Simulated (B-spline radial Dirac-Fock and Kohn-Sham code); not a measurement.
# Inner shells of Pu⁸⁰⁺

Wanted for the Pu⁸⁰⁺ ion: its X-ray form factor and Compton profile and the binding energy of each subshell.

Program: B-spline radial Dirac-Fock and Kohn-Sham code, version 2. Model: a free atom or ion on a radial basis; each step names its model. All values are calculated, but those marked as tabulated.

### 1 The system

Pu⁸⁰⁺, configuration [Ne] 3s2 3p2.

| Quantity | Value |
| --- | --- |
| nuclear charge | 94 |
| electrons | 14 |
| mass number | 244 |
| nuclear rms radius | 5.8948 fm |

### 2 Form factor and Compton profile

Model: Dirac-Fock average of configuration, finite nucleus; form factor of the spherical density, Waller-Hartree incoherent function, impulse-approximation Compton profiles.

The run's settings:

```ini
task = scatter
Z = 94
charge = 80
configuration = 1s2 2s2 2p6 3s2 3p2
mass_number = 244
rms_radius = 5.8948  # fm
s = [0.0, 0.05, 0.06, 0.07, 0.09, 0.1, 0.12, 0.15, 0.18, 0.21, 0.25, 0.3, 0.36, 0.44, 0.52, 0.63, 0.75, 0.9, 1.08, 1.29, 1.54, 1.85, 2.22]  # 1/A
pz = [0, 0.1, 0.2, 0.3, 0.4, 0.5, 0.6, 0.8, 1.0, 1.2, 1.4, 1.6, 1.8, 2.0, 2.5, 3.0, 4.0, 5.0, 7.0, 10.0, 15.0, 20.0, 30.0, 40.0, 60.0, 100.0]  # a.u.
photon_energy = [1000, 8047.8, 17479.3, 30000, 50000, 100000, 500000, 1000000]  # eV
```

From the run's result record (rounded, not every field):

```text
{
  "status": "converged",
  "form_factor [e]": [14.0, 13.998, 13.997, 13.996, 13.993, 13.992, 13.988, 13.982, 13.974, 13.965, 13.95, 13.928, 13.897, 13.846, 13.786, 13.688, 13.562, 13.377, 13.121, 12.778, 12.322, 11.706, 10.932],
  "incoherent": [6.9038e-11, 0.0026919, 0.0038759, 0.0052749, 0.008717, 0.01076, 0.015488, 0.02418, 0.034787, 0.047296, 0.066911, 0.096099, 0.13786, 0.20469, 0.28382, 0.41166, 0.57447, 0.80858, 1.1274, 1.5392, 2.0653, 2.7377, 3.522],
  "compton_total [1/a.u.]": [0.31317, 0.31315, 0.31311, 0.31303, 0.31293, 0.3128, 0.31264, 0.31223, 0.3117, 0.31106, 0.3103, 0.30943, 0.30845, 0.30736, 0.30418, 0.30037, 0.29103, 0.27978, 0.25341, 0.2113, 0.15454, 0.11893, 0.073717, 0.043967, 0.017387, 0.0046788],
  "shells": ["1s1/2", "2s1/2", "2p1/2", "2p3/2", "3s1/2", "3p1/2", "3p3/2"],
  "occupation": [2.0, 2.0, 2.0, 4.0, 2.0, 0.66667, 1.3333],
  "mean_momentum [a.u.]": [116.16, 41.866, 53.924, 43.018, 22.581, 26.616, 23.466],
  "r2 [bohr^2]": 0.10905,
  "r_inverse [1/bohr]": 527.54,
  "r1 [bohr]": 0.97111,
  "coherent [b]": [130.34, 127.31, 117.09, 98.114, 70.243, 34.779, 2.8327, 0.79338],
  "incoherent_cross_section [b]": [0.0023167, 0.1406, 0.57347, 1.294, 2.2243, 3.381, 3.5445, 2.7913],
  "radial_jk": {
    "3p": {"j0": [1.0, 0.99961, 0.99945, 0.99924, 0.99875, 0.99846, 0.99778, 0.99654, 0.99502, 0.99322, 0.99041, 0.98621, 0.9802, 0.97056, 0.95911, 0.94051, 0.91667, 0.88207, 0.83436, 0.77168, 0.68995, 0.58296, 0.4555], "j2": [0.0, 0.00015413, 0.00022193, 0.00030203, 0.0004991, 0.00061606, 0.00088673, 0.0013844, 0.0019915, 0.0027074, 0.0038298, 0.0054995, 0.0078874, 0.011706, 0.016222, 0.023507, 0.032759, 0.046003, 0.063896, 0.086691, 0.11506, 0.14946, 0.18531], "r2": 0.020919, "r4": 0.00067517, "r6": 2.9893e-05}
  }
}
```

Form factor and incoherent function, every second point:

| s (1/Å) | f (e) | f / N | S(s) |
| --- | --- | --- | --- |
| 0 | 14.00 | 1.000 | 0 |
| 0.0600 | 14.00 | 1.000 | 0.003876 |
| 0.0900 | 13.99 | 1.000 | 0.008717 |
| 0.120 | 13.99 | 0.999 | 0.01549 |
| 0.180 | 13.97 | 0.998 | 0.03479 |
| 0.250 | 13.95 | 0.996 | 0.06691 |
| 0.360 | 13.90 | 0.993 | 0.1379 |
| 0.520 | 13.79 | 0.985 | 0.2838 |
| 0.750 | 13.56 | 0.969 | 0.5745 |
| 1.08 | 13.12 | 0.937 | 1.127 |
| 1.54 | 12.32 | 0.880 | 2.065 |
| 2.22 | 10.93 | 0.781 | 3.522 |

### 3 Core and valence levels

Model: Dirac-Fock average of configuration, Delta-SCF, finite nucleus, first-order Breit with its frequency dependence, self-energy and vacuum polarisation.

Recorded inputs:

```ini
task = binding
```

From the run's result record (rounded, not every field):

```text
{
  "status": "converged",
  "shells": ["K", "L1", "L2", "L3", "M1", "M2,3"],
  "total_energy_parts [Ha]": [-20887.528, 34.7687524, -3.06542092, -0.933087686, 36.5024343, -8.98917801],
  "koopmans [eV]": [130515.0, 30735.2, 29979.4, 25609.6, 12358.6, 11318.8],
  "dirac_coulomb [eV]": [130480.0, 30729.0, 29969.9, 25603.5, 12358.0, 11318.2],
  "gaunt [eV]": [-556.097, -66.9317, -111.776, -67.3506, -17.6301, -21.0868],
  "retardation [eV]": [37.9522, 5.69702, 9.46037, 9.87239, 2.18233, 3.43272],
  "breit_frequency [eV]": [12.1626, -0.904189, -0.704603, 6.20842, -0.263711, 0.955199],
  "self_energy [eV]": [-373.859, -63.7802, -6.91366, -6.56133, -17.3294, -2.43178],
  "vacuum_polarisation [eV]": [96.1825, 15.8042, 2.07609, -0.390529, 4.26573, 0.154513],
  "binding [eV]": [129697.0, 30618.9, 29862.1, 25545.3, 12329.2, 11299.3],
  "mean_radius [bohr]": [0.0132175, 0.0540388, 0.0436669, 0.0537743, 0.133164, 0.13894]
}
```

total_energy_parts: Dirac-Coulomb, Gaunt, retardation, frequency dependence, self-energy, vacuum polarisation. 

Each level as Koopmans' value plus corrections (eV):

| level | -ε | relaxation | Breit | QED | binding |
| --- | --- | --- | --- | --- | --- |
| 1s | 130515.4 | -35.13 | -505.98 | -277.68 | 129696.6 |
| 2s | 30735.2 | -6.11 | -62.14 | -47.98 | 30618.9 |
| 2p1/2 | 29979.4 | -9.44 | -103.02 | -4.84 | 29862.1 |
| 2p3/2 | 25609.6 | -6.14 | -51.27 | -6.95 | 25545.3 |
| 3s | 12358.6 | -0.59 | -15.71 | -13.06 | 12329.2 |
| 3p | 11318.8 | -0.60 | -16.70 | -2.28 | 11299.3 |

### 4 Results

| quantity | value |
| --- | --- |
| rms radius of the electron cloud | 0.0883 bohr |
| Compton profile at zero | 0.3132 1/a.u. |
| deepest level listed, K (1s) | 129696.6 eV |
| least bound, M2,3 (3p) | 11299.3 eV |
| ionisation energy, NIST (theoretical) | 12060.0 eV |

In words: The cloud is so compact that f stays above half of 14 out to s = 2.22 1/Å. Incoherent scattering outweighs coherent from 500 keV on, among the energies asked. The K (1s) level lies 35.1 eV under Koopmans' value by relaxation alone; Breit gives -505.98 and QED -277.68 eV. NIST's ionisation energy differs by +760.74 eV from the least binding energy; the calculation averages open shells over their j components and terms. The Hartree-Fock and Dirac-Fock values hold no electron correlation.
